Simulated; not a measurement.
# Ag, Ag31 defect cell: relaxing cell and atoms, single point and relaxing the atoms

The task, for Ag, Ag31 defect cell: 3 runs in a chain (relaxing cell and atoms, single point and relaxing the atoms).

Program: an electronic-structure code. Level of theory: DFT r2SCAN, scalar-relativistic, plane waves, PAW. These are calculated values, not measurements.

**The experiment to reproduce.**

From “Reaction selectivity of homochiral versus heterochiral intermolecular reactions of prochiral terminal alkynes on surfaces”, 2019, pmc:6739358, for a bulk crystal of Ag: lattice constant a 4.086 Å.

The results are compared with them further down.

**1. Starting point**

Symmetry: Fm-3m, No. 225, cubic system. Conventional cell: a = 4.090 Å, b = 4.090 Å, c = 4.090 Å, α = 90.00°, β = 90.00°, γ = 90.00°. Ag (site symmetry m-3m) has 12 Ag at 2.89 Å as nearest neighbours.

Structure file:

```cif
data_structure
_symmetry_space_group_name_H-M 'P 1'
_symmetry_Int_Tables_number 1
_cell_length_a 2.8921
_cell_length_b 2.8921
_cell_length_c 2.8921
_cell_angle_alpha 60.000
_cell_angle_beta 60.000
_cell_angle_gamma 60.000
_cell_volume 17.10
loop_
_atom_site_label
_atom_site_type_symbol
_atom_site_fract_x
_atom_site_fract_y
_atom_site_fract_z
_atom_site_occupancy
Ag1 Ag 0.00000 0.00000 0.00000 1
```

**2. Relaxing cell and atoms: Ag, no spin**

The input, input.yaml:

```yaml
crystal:
  lattice:
    - [0.0, 2.045, 2.045]
    - [2.045, 0.0, 2.045]
    - [2.045, 2.045, 0.0]
  atoms:
    - { symbol: Ag, position: [0.0, 0.0, 0.0] }
scf:
  occupations: { method: gaussian, width: 0.1 }
output:
  forces: true
  stress: true
  eigenvalues: true
  write_density: true
  write_potential: true
  elf: true
  volumetric_format: npy
kpoints:
  mp_grid: { grid: [34, 34, 34] }
hamiltonian:
  xc: r2scan
  pseudopotentials: { kind: paw, paw: { folder: soft_1 } }
relax:
  f_tol: 0.003
  max_steps: 60
  cell: { stress_tol: 0.02 }
```

The run is started by

```console
dft run input.yaml --threads 8 --pin off --max-ram 16384MiB --backend cpu --events-out ev --progress --plain --runs-dir out
```

Output:

```text
Warning: RAYON_NUM_THREADS=8 ignored (pool sized by the plan → 8); use --threads N
Engine: dft, aarch64-unknown-linux-gnu
Pseudopotentials: kind: paw
Pseudopotential: Ag, paw, valence charge 19, recommended cutoff 500 eV (meta_gga), <dir>
Functional definition: r2SCAN
  parameter k0 = 0.174
  parameter k1 = 0.065
  parameter a1 = 4.9479
  exchange = r2scan_x(k0 = k0, k1 = k1, a1 = a1)
  correlation = r2scan_c
Crystal: 1 atoms, lattice volume = 17.104 Å³
Basis set: ecut = 500 eV, 411 PW (Γ), exchange–correlation on 96×96×96 points (64 copies of the dense FFT grid, shifted against one another)
Bands: 14, of which v1, the nominal top of the filled ones, is band 10 counted from 1 (9 counted from 0)
Symmetry: 48 space group operations
Space group: Fm-3m (ITA 225), of the structure as read, at distance tolerance 2.6e-5 Å
k-points: 1059 of 39304
Non-local potential: Ag, projectors of the file, l = 0: 3, l = 1: 2, l = 2: 2, l = 3: 1
PAW form: soft (Blöchl's): semilocal exchange-correlation on the pseudo side does not see the compensation charge
PAW frozen core: Ag, regenerated for the run's functional (the file was generated under x = pbe(κ = 0.804, μ = 0.2195149727645171), c = pbe(β = 0.06672455060314922))
PAW one-centre angular grid: Ag, 590 points (default); XC on 160 Gauss nodes
Initial density: superposition of atomic densities (chi_scale 0.1, normalization cell)
Initial wavefunctions: pseudopotential atomic-orbital guess
Functional: x = r2scan, c = r2scan; τ floored in thin density (d = 2e-4 eV/Å³)
iter 1 solved again at ethr=2.97e-3 eV; its pass at ethr=3.10e-3 eV (dr2=5.64e-1 eV) is discarded
SCF iter   1: F=—  HF=-7604.141237 eV  |F-HF|=—  |Δ(HF+E_count)|=         —  Δρ=5.67e-2  dr2=5.74e-1  dr2_τ=1.16e-2  ethr=2.97e-3  ⟨swp⟩=1.0  Hψ=98823  notcnv=0
preconditioner: auto → none  [metal: Δε(μ)=0.017 eV  Ē_g=16.506 eV  σ=0.100 eV  W_gap=0.10  n_scr=8 (ndim 8)  ℏωp=29.8 eV  f_vac=0.000  D(μ)=0.30/eV (n_scr^D=0)  sad-step TF]
SCF iter   2: F=—  HF=-7603.996477 eV  |F-HF|=—  |Δ(HF+E_count)|=   1.45e-1  Δρ=1.92e-2  dr2=6.97e-2  dr2_τ=5.87e-3  ethr=2.97e-3  ⟨swp⟩=2.9  Hψ=25213  notcnv=0  defer=2
SCF iter   3: F=—  HF=-7604.002267 eV  |F-HF|=—  |Δ(HF+E_count)|=   5.79e-3  Δρ=5.57e-3  dr2=4.44e-3  dr2_τ=2.67e-4  ethr=3.67e-4  ⟨swp⟩=2.3  Hψ=26098  notcnv=0  defer=45
SCF iter   4: F=—  HF=-7604.005247 eV  |F-HF|=—  |Δ(HF+E_count)|=   2.98e-3  Δρ=1.53e-3  dr2=3.27e-4  dr2_τ=1.34e-5  ethr=2.33e-5  ⟨swp⟩=2.0  Hψ=21040  notcnv=0  defer=45
SCF iter   5: F=—  HF=-7604.005218 eV  |F-HF|=—  |Δ(HF+E_count)|=   2.83e-5  Δρ=8.53e-5  dr2=7.52e-7  dr2_τ=1.65e-7  ethr=1.72e-6  ⟨swp⟩=2.2  Hψ=21341  notcnv=0  defer=45
SCF iter   6: F=—  HF=-7604.005203 eV  |F-HF|=—  |Δ(HF+E_count)|=   1.51e-5  Δρ=1.01e-5  dr2=1.04e-8  dr2_τ=2.36e-9  ethr=5.26e-10  ⟨swp⟩=9.2  Hψ=95634  notcnv=0
SCF iter   7: F=-7604.005203 eV  HF=-7604.005203 eV  |F-HF|=1.31e-10  |Δ(HF+E_count)|=   2.61e-8  Δρ=1.81e-6  dr2=4.25e-10  dr2_τ=5.03e-11  ethr=5.49e-11  ⟨swp⟩=4.2  Hψ=70339  notcnv=0
SCF 1 converged in 7 iterations: F = -7604.005203 eV  dr2 = 4.25e-10
relax step   1: F+E_penalty+E_count = -7604.00520328 eV  Δ(F+E_penalty+E_count) = +0.000e0 eV  max|allowed force component| = 0.000e0 eV/Å  Δτ_max = 0.0000 Å  P = +1.142 GPa  Ω = 17.104 Å³  (7 SCF iters, dr2 threshold 1.00e-7 eV, accepted)
Crystal: 1 atoms, lattice volume = 17.434 Å³
Basis set: ecut = 500 eV, 459 PW (Γ), exchange–correlation on 96×96×96 points (64 copies of the dense FFT grid, shifted against one another)
Initial density: handed on by an earlier stage of this run
Initial wavefunctions: those handed on with the density
iter 1 solved again at ethr=9.69e-6 eV; its pass at ethr=3.10e-3 eV (dr2=1.84e-3 eV) is discarded
SCF iter   1: F=—  HF=-7603.994939 eV  |F-HF|=—  |Δ(HF+E_count)|=         —  Δρ=3.25e-3  dr2=1.90e-3  dr2_τ=6.70e-3  ethr=9.69e-6  ⟨swp⟩=1.2  Hψ=98844  notcnv=0
preconditioner: auto → none  [metal: Δε(μ)=0.005 eV  Ē_g=16.778 eV  σ=0.100 eV  W_gap=0.03  n_scr=8 (ndim 8)  ℏωp=29.5 eV  f_vac=0.000  D(μ)=0.31/eV (n_scr^D=0)]
SCF iter   2: F=—  HF=-7604.005650 eV  |F-HF|=—  |Δ(HF+E_count)|=   1.07e-2  Δρ=3.01e-3  dr2=1.23e-3  dr2_τ=9.15e-5  ethr=9.69e-6  ⟨swp⟩=2.3  Hψ=23403  notcnv=0
SCF iter   3: F=—  HF=-7604.005278 eV  |F-HF|=—  |Δ(HF+E_count)|=   3.72e-4  Δρ=8.05e-4  dr2=6.94e-5  dr2_τ=4.46e-6  ethr=6.48e-6  ⟨swp⟩=2.4  Hψ=21176  notcnv=0
SCF iter   4: F=—  HF=-7604.005272 eV  |F-HF|=—  |Δ(HF+E_count)|=   5.78e-6  Δρ=3.72e-4  dr2=2.31e-5  dr2_τ=7.40e-7  ethr=3.65e-7  ⟨swp⟩=2.0  Hψ=24922  notcnv=0
SCF iter   5: F=—  HF=-7604.005267 eV  |F-HF|=—  |Δ(HF+E_count)|=   5.09e-6  Δρ=1.78e-4  dr2=5.27e-6  dr2_τ=1.17e-7  ethr=1.22e-7  ⟨swp⟩=1.2  Hψ=15734  notcnv=0
SCF iter   6: F=—  HF=-7604.005266 eV  |F-HF|=—  |Δ(HF+E_count)|=   1.05e-6  Δρ=8.37e-5  dr2=1.15e-6  dr2_τ=2.94e-8  ethr=2.77e-8  ⟨swp⟩=1.4  Hψ=17295  notcnv=0
SCF iter   7: F=—  HF=-7604.005266 eV  |F-HF|=—  |Δ(HF+E_count)|=   2.36e-7  Δρ=3.94e-5  dr2=2.52e-7  dr2_τ=7.45e-9  ethr=6.06e-9  ⟨swp⟩=1.2  Hψ=15954  notcnv=0
SCF iter   8: F=-7604.005266 eV  HF=-7604.005266 eV  |F-HF|=1.08e-8  |Δ(HF+E_count)|=   6.38e-8  Δρ=9.32e-6  dr2=1.39e-8  dr2_τ=4.01e-10  ethr=5.26e-10  ⟨swp⟩=6.6  Hψ=66720  notcnv=0
SCF 2 converged in 8 iterations: F = -7604.005266 eV  dr2 = 1.39e-8
relax step   2: F+E_penalty+E_count = -7604.00526600 eV  Δ(F+E_penalty+E_count) = -6.272e-5 eV  max|allowed force component| = 0.000e0 eV/Å  Δτ_max = 0.0000 Å  P = -0.843 GPa  Ω = 17.434 Å³  energy of the carried Pulay correction = -2.011e-4 eV  (8 SCF iters, dr2 threshold 1.00e-7 eV, accepted)
Crystal: 1 atoms, lattice volume = 17.292 Å³
iter 1 solved again at ethr=1.53e-6 eV; its pass at ethr=3.10e-3 eV (dr2=2.90e-4 eV) is discarded
SCF iter   1: F=—  HF=-7604.003747 eV  |F-HF|=—  |Δ(HF+E_count)|=         —  Δρ=1.36e-3  dr2=3.34e-4  dr2_τ=1.20e-3  ethr=1.53e-6  ⟨swp⟩=2.2  Hψ=96448  notcnv=0
preconditioner: auto → none  [metal: Δε(μ)=0.007 eV  Ē_g=16.856 eV  σ=0.100 eV  W_gap=0.04  n_scr=8 (ndim 8)  ℏωp=29.6 eV  f_vac=0.000  D(μ)=0.32/eV (n_scr^D=0)]
SCF iter   2: F=—  HF=-7604.005810 eV  |F-HF|=—  |Δ(HF+E_count)|=   2.06e-3  Δρ=1.25e-3  dr2=2.13e-4  dr2_τ=1.57e-5  ethr=1.53e-6  ⟨swp⟩=2.2  Hψ=23167  notcnv=0
SCF iter   3: F=—  HF=-7604.005736 eV  |F-HF|=—  |Δ(HF+E_count)|=   7.38e-5  Δρ=3.32e-4  dr2=1.20e-5  dr2_τ=7.62e-7  ethr=1.12e-6  ⟨swp⟩=2.4  Hψ=21209  notcnv=0
SCF iter   4: F=—  HF=-7604.005738 eV  |F-HF|=—  |Δ(HF+E_count)|=   1.74e-6  Δρ=1.27e-4  dr2=2.77e-6  dr2_τ=8.67e-8  ethr=6.30e-8  ⟨swp⟩=2.0  Hψ=24922  notcnv=0
SCF iter   5: F=—  HF=-7604.005737 eV  |F-HF|=—  |Δ(HF+E_count)|=   5.77e-7  Δρ=5.88e-5  dr2=5.83e-7  dr2_τ=1.25e-8  ethr=1.46e-8  ⟨swp⟩=1.4  Hψ=16990  notcnv=0
SCF iter   6: F=—  HF=-7604.005737 eV  |F-HF|=—  |Δ(HF+E_count)|=   1.11e-7  Δρ=2.83e-5  dr2=1.32e-7  dr2_τ=3.42e-9  ethr=3.07e-9  ⟨swp⟩=1.3  Hψ=16545  notcnv=0
SCF iter   7: F=-7604.005737 eV  HF=-7604.005737 eV  |F-HF|=2.01e-8  |Δ(HF+E_count)|=   2.71e-8  Δρ=1.27e-5  dr2=2.67e-8  dr2_τ=7.57e-10  ethr=5.26e-10  ⟨swp⟩=6.0  Hψ=65321  notcnv=0
SCF 3 converged in 7 iterations: F = -7604.005737 eV  dr2 = 2.67e-8
relax step   3: F+E_penalty+E_count = -7604.00573687 eV  Δ(F+E_penalty+E_count) = -4.709e-4 eV  max|allowed force component| = 0.000e0 eV/Å  Δτ_max = 0.0000 Å  P = -0.022 GPa  Ω = 17.292 Å³  energy of the carried Pulay correction = -1.152e-4 eV  (7 SCF iters, dr2 threshold 1.00e-7 eV, accepted)
Crystal: 1 atoms, lattice volume = 17.289 Å³
iter 1 solved again at ethr=2.10e-9 eV; its pass at ethr=3.10e-3 eV (dr2=3.98e-7 eV) is discarded
SCF iter   1: F=—  HF=-7604.005738 eV  |F-HF|=—  |Δ(HF+E_count)|=         —  Δρ=5.03e-5  dr2=4.44e-7  dr2_τ=8.63e-7  ethr=2.10e-9  ⟨swp⟩=2.0  Hψ=96109  notcnv=0
preconditioner: auto → none  [metal: Δε(μ)=0.008 eV  Ē_g=16.858 eV  σ=0.100 eV  W_gap=0.04  n_scr=8 (ndim 8)  ℏωp=29.6 eV  f_vac=0.000  D(μ)=0.31/eV (n_scr^D=0)]
SCF iter   2: F=—  HF=-7604.005740 eV  |F-HF|=—  |Δ(HF+E_count)|=   1.42e-6  Δρ=3.96e-5  dr2=2.08e-7  dr2_τ=1.78e-8  ethr=2.10e-9  ⟨swp⟩=2.5  Hψ=23849  notcnv=0
SCF iter   3: F=—  HF=-7604.005739 eV  |F-HF|=—  |Δ(HF+E_count)|=   6.45e-8  Δρ=8.55e-6  dr2=6.78e-9  dr2_τ=5.37e-10  ethr=1.09e-9  ⟨swp⟩=2.7  Hψ=21253  notcnv=0
SCF iter   4: F=—  HF=-7604.005739 eV  |F-HF|=—  |Δ(HF+E_count)|=  4.82e-10  Δρ=4.02e-6  dr2=2.72e-9  dr2_τ=8.88e-11  ethr=6.64e-12  ⟨swp⟩=6.0  Hψ=64900  notcnv=0
SCF iter   5: F=-7604.005739 eV  HF=-7604.005739 eV  |F-HF|=4.09e-10  |Δ(HF+E_count)|=  5.90e-10  Δρ=1.82e-6  dr2=5.53e-10  dr2_τ=1.12e-11  ethr=6.64e-12  ⟨swp⟩=5.0  Hψ=55327  notcnv=0
SCF 4 converged in 5 iterations: F = -7604.005739 eV  dr2 = 5.53e-10
relax step   4: F+E_penalty+E_count = -7604.00573947 eV  Δ(F+E_penalty+E_count) = -2.601e-6 eV  max|allowed force component| = 0.000e0 eV/Å  Δτ_max = 0.0000 Å  P = +0.001 GPa  Ω = 17.289 Å³  energy of the carried Pulay correction = -1.129e-4 eV  (5 SCF iters, dr2 threshold 1.26e-9 eV, accepted)
Initial wavefunctions: pseudopotential atomic-orbital guess (no wavefunctions were taken with the density)
iter 1 solved again at ethr=2.93e-8 eV; its pass at ethr=3.10e-3 eV (dr2=5.57e-6 eV) is discarded
SCF iter   1: F=—  HF=-7604.005855 eV  |F-HF|=—  |Δ(HF+E_count)|=         —  Δρ=2.61e-5  dr2=1.61e-8  dr2_τ=1.74e-7  ethr=2.93e-8  ⟨swp⟩=3.1  Hψ=114127  notcnv=0
SCF iter   2: F=—  HF=-7604.005855 eV  |F-HF|=—  |Δ(HF+E_count)|=   8.05e-7  Δρ=1.23e-5  dr2=3.59e-9  dr2_τ=3.53e-9  ethr=8.46e-11  ⟨swp⟩=2.0  Hψ=24937  notcnv=0
SCF iter   3: F=—  HF=-7604.005855 eV  |F-HF|=—  |Δ(HF+E_count)|=   1.77e-8  Δρ=4.08e-6  dr2=1.56e-9  dr2_τ=3.33e-10  ethr=1.89e-11  ⟨swp⟩=2.0  Hψ=20695  notcnv=0
SCF iter   4: F=—  HF=-7604.005855 eV  |F-HF|=—  |Δ(HF+E_count)|=  5.67e-10  Δρ=7.71e-7  dr2=2.51e-11  dr2_τ=2.07e-11  ethr=8.24e-12  ⟨swp⟩=2.1  Hψ=21095  notcnv=0
SCF iter   5: F=-7604.005855 eV  HF=-7604.005855 eV  |F-HF|=1.18e-11  |Δ(HF+E_count)|=  1.00e-10  Δρ=1.11e-7  dr2=5.72e-13  dr2_τ=1.31e-12  ethr=1.00e-12  ⟨swp⟩=3.2  Hψ=58934  notcnv=0
SCF 5 converged in 5 iterations: F = -7604.005855 eV  dr2 = 5.72e-13
relax step   5: F+E_penalty+E_count = -7604.00585540 eV  Δ(F+E_penalty+E_count) = -1.159e-4 eV  max|allowed force component| = 0.000e0 eV/Å  Δτ_max = 0.0000 Å  P = +0.008 GPa  Ω = 17.289 Å³  stress off target by 7.99e-3 GPa  SCF on the basis re-selected at this cell (its energy is not comparable with the rows above)  (5 SCF iters)
basis re-selected at this cell: Δ(F+E_penalty+E_count) = -1.159e-4 eV, ΔP = +0.007 GPa vs the last step (what re-selecting the basis moved, of the pressure what is left beyond the Pulay correction that the steps carried, after the strain that the cell walked since its last selection, with what the two solves' SCF thresholds leave and, on support functions, any second-order correction that the steps lacked; it is no measure of the basis error at this ecutwfc). This SCF's stress stands 7.99e-3 GPa from its target on what of the cell is left free (relax.cell.stress_tol is 2.00e-2 GPa) and its largest allowed force component is 0.00e0 eV/Å (relax.f_tol is 3.00e-3 eV/Å): within both
SCF converged after 5 iterations
Free energy (F): -7604.005855 eV
Harris-Foulkes:  -7604.005855 eV  (|F-HF|=1.18e-11)
Internal energy: -7604.004285 eV  (E = F + TS)
E sigma→0 (E₀):  -7604.005070 eV
Entropy (-TS):   -0.001570 eV (-1.570 meV/atom)
Fermi energy:    16.989933 eV
--- Per-component energies (eV) ---
  E_band       = -261.716406
  E_kinetic    = 468.958205
  E_local      = -2110.185519  (includes V_loc(G=0)·N_el)
  E_nonlocal   = 32.863131
  E_hartree    = 1036.781027
  E_xc         = -151.156883
  E_vxc        = -222.566017  (∫ρ·V_xc dr)
  E_paw        = -3977.522858  (= ΣΔE_a)
  E_vpaw       = -520.574639  (= ΣTr[D̂ρ^β])
  E_aug_tail   = 0.000158  (compensation charges beyond the density's cutoff)
  E_vtau       = 16.226204  (kinetic-family band-sum trace: ∫τ·v_τ [+ j·A + Jᵃ·Aᵃ] dr)
  E_ewald      = -2903.232240
  E_core_change = -0.509306  (= ΣΔE_core)
  E_smearing   = -0.001570  (= −TS)
  E_closure    = 0.000000  (closes the sum)
  Σ components = -7604.005855   (vs F -7604.005855, Δ=0.00e0)
--- Forces (eV/Å), atoms counted from 1 ---
  atom   1  Ag    -0.00000000     0.00000000     0.00000000
  max |Σ_I F_I| component: 4.93e-32 eV/Å
--- Stress (GPa, compression-positive) ---
        0.007986      -0.000000      -0.000000
       -0.000000       0.007986       0.000000
       -0.000000       0.000000       0.007986
  P = ⅓ Tr σ = 0.0080 GPa (0.080 kbar)
--- Band table (eV; the first three rows and the last of 1059) ---
  k-point 0: bands = ["-77.7274", "-40.2445", "-40.2445", "-40.2445", "9.0804", "11.8251", "11.8251", "11.8251", "12.8417", "12.8417", "33.2892", "36.9426", "36.9426", "36.9426"]
  k-point 1: bands = ["-77.7272", "-40.2458", "-40.2447", "-40.2447", "9.1084", "11.8188", "11.8329", "11.8329", "12.8387", "12.8387", "33.2976", "36.6793", "36.9545", "36.9545"]
  k-point 2: bands = ["-77.7268", "-40.2499", "-40.2453", "-40.2453", "9.1914", "11.8008", "11.8553", "11.8553", "12.8304", "12.8304", "33.3086", "36.0258", "36.9885", "36.9885"]
  k-point 1058: bands = ["-77.7050", "-40.3564", "-40.3480", "-40.3073", "10.9562", "11.4353", "11.7162", "12.8687", "13.8515", "22.6949", "23.4408", "24.1065", "25.3450", "39.5607"]
--- Relaxed structure (4 steps of the walk, 4 accepted, 1 SCFs on fresh bases) ---
  F+E_penalty+E_count = -7604.00585540 eV   max|allowed force component| = 0.000e0 eV/Å   (the final SCF, on the basis selected at the relaxed cell)
  cell:  # Å, volume = 17.2886 Å³
    - [2.4640900690331016e-34, 2.0523125825199293, 2.0523125825199293]
    - [2.0523125825199293, 1.178304782607105e-34, 2.0523125825199293]
    - [2.0523125825199293, 2.0523125825199293, -1.317631361631594e-34]
  atoms:
    - { symbol: Ag, position: [0.0, 0.0, 0.0] }
```

It took 41 s on 8 threads of Arm Neoverse N1, shared host; peak memory 0.69 GiB.

The steps of the relaxation:

| step | energy from step 1 (eV/cell) | largest force component (eV/Å) | pressure (GPa) | volume (Å³) |
| --- | --- | --- | --- | --- |
| 1 | 0.0000 | 0.0000 | 1.14 | 17.10 |
| 2 | -0.0001 | 0.0000 | -0.84 | 17.43 |
| 3 | -0.0005 | 0.0000 | -0.02 | 17.29 |
| 4 | -0.0005 | 0.0000 | 0.00 | 17.29 |
| 5 | -0.0007 | 0.0000 | 0.01 | 17.29 |

Step 1 is the start. Step 5 repeats the geometry before it on a plane-wave basis chosen anew for that cell, so its energy need not be comparable with the rows above.

Lengths and angles in the start's conventional setting:

|  | before | after | change |
| --- | --- | --- | --- |
| a (Å) | 4.090 | 4.105 | +0.4 % |
| b (Å) | 4.090 | 4.105 | +0.4 % |
| c (Å) | 4.090 | 4.105 | +0.4 % |
| volume (Å³/atom) | 17.10 | 17.29 | +1.1 % |
| shortest distance (Å) | 2.892 | 2.902 | +0.4 % |
| space group (0.01 Å) | Fm-3m | Fm-3m | same |

The run keeps the 48 symmetry operations of the start, so it could not have lowered the symmetry.

Axes a, b and c in the maps are those of this run's conventional cell (a, b, c = 4.105, 4.105, 4.105 Å).

Density in a lattice plane of the grid's cell (edges 4.10 and 4.10 Å, at 0.000 of the third edge), which holds Ag.

Values in e/Å³, 12 rows by 12 columns:
```
14.31  8.97  2.57  0.48  0.16  0.11  0.10  0.11  0.16  0.48  2.57  8.98
 4.02  2.57  0.85  0.28  0.17  0.16  0.17  0.16  0.17  0.28  0.85  2.57
 0.63  0.48  0.28  0.21  0.28  0.48  0.63  0.48  0.28  0.21  0.28  0.48
 0.17  0.16  0.17  0.28  0.85  2.57  4.02  2.57  0.85  0.28  0.17  0.16
 0.10  0.11  0.16  0.48  2.57  8.97 14.31  8.98  2.57  0.48  0.16  0.11
 0.09  0.10  0.17  0.63  4.02 14.31 23.19 14.31  4.02  0.63  0.17  0.10
 0.10  0.11  0.16  0.48  2.57  8.98 14.31  8.97  2.57  0.48  0.16  0.11
 0.17  0.16  0.17  0.28  0.85  2.57  4.02  2.57  0.85  0.28  0.17  0.16
 0.63  0.48  0.28  0.21  0.28  0.48  0.63  0.48  0.28  0.21  0.28  0.48
 4.02  2.57  0.85  0.28  0.17  0.16  0.17  0.16  0.17  0.28  0.85  2.57
14.31  8.98  2.57  0.48  0.16  0.11  0.10  0.11  0.16  0.48  2.57  8.97
23.19 14.31  4.02  0.63  0.17  0.10  0.09  0.10  0.17  0.63  4.02 14.31
```
Columns run along the first of these edges and rows up along the second, over one cell in 12 and 12 even steps from the bottom left corner. Atoms in the plane (fractional): Ag at (0.00, 0.00), Ag at (0.50, 0.50).

ELF in the same plane.

Ten even steps from '0' (0.15) to '9' (0.88):
```
876432100000000000123467
654432000000000000023445
443321000000000000012334
332110000000000000001123
111000000011111000000011
000000001123332110000000
000000012334443321000000
000000023445654432000000
000000123467876432100000
000000124568986542100000
000000123467876432100000
000000023445654432000000
000000012334443321000000
000000001123332110000000
111000000011111000000011
332110000000000000001123
443321000000000000012334
654432000000000000023445
876432100000000000123467
986542100000000000124568
```
Columns run along the first of these edges and rows up along the second, over one cell in 24 and 20 even steps from the bottom left corner. Atoms in the plane (fractional): Ag at (0.00, 0.00), Ag at (0.50, 0.50).

Both are smooth fields of the valence electrons: close to the nuclei they are not physical.

(Part 1 of 2 ends here.)
